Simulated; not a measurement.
LaBi:

```
CELL_PARAMETERS angstrom
0.00000 3.28250 3.28250
3.28250 0.00000 3.28250
3.28250 3.28250 0.00000
ATOMIC_POSITIONS crystal
Bi 0.50000 0.50000 0.50000
La 0.00000 0.00000 0.00000
```

| Item | Value |
| --- | --- |
| Program | unnamed code |
| Task | relaxation of cell and atoms |
| Functional | RPBE |
| Dispersion | D3(BJ) |
| Potentials or basis | built-in PAW |
| Cutoff | 420 eV (not typed: the program's choice for these potentials) |
| k mesh | 7 × 7 × 7 |
| Occupations | fermi-dirac, width 0.05 eV |
| Spin | no spin polarisation |

At the start: volume 35.37 Å³/atom.

Task: How do energy, volume and symmetry change on relaxing?

Result: It ends after 7 steps and the volume is 27.36 Å³/atom (-22.6 %); space group Fm-3m (No. 225, to 0.05 Å).

Step by step:
```tsv
step	energy change (eV)	largest force (eV/Å)	volume (Å³)
1	0.0000	0.0000	70.74
2	-0.7194	0.0000	60.89
3	-0.8474	0.0000	52.00
4	-0.8893	0.0000	55.22
5	-0.8906	0.0000	54.76
6	-0.8907	0.0000	54.72
7	-0.8888	0.0000	54.72
```

Final structure:
```yaml
crystal:
  lattice:
    - [0.00000, 3.01326, 3.01326]
    - [3.01326, 0.00000, 3.01326]
    - [3.01326, 3.01326, 0.00000]
  atoms:
    - { symbol: Bi, position: [0.50000, 0.50000, 0.50000] }
    - { symbol: La, position: [0.00000, 0.00000, 0.00000] }
```

Caveat: the volume moved by over 15 %; the plane-wave basis is chosen anew once the cell has moved, so the energies of steps on either side of that aren't comparable; the volume moved by -23 % from the deposited cell, more than functionals usually miss; the PAW data sets come from PBE, with cores solved anew for the run's functional, which leaves a small shift of forces and pressure.

The RPBE+D3(BJ) cell relaxation behind this (2 atoms in its input) needed 6.8 s of wall time on 2 threads of Arm Neoverse V1, with a peak memory of 0.36 GiB. The command was `dft run input.yaml --threads 2 --pin off --max-ram 5632MiB --backend cpu --events-out ev --progress --plain --runs-dir out`. The host was shared with other jobs. The program was a development build.
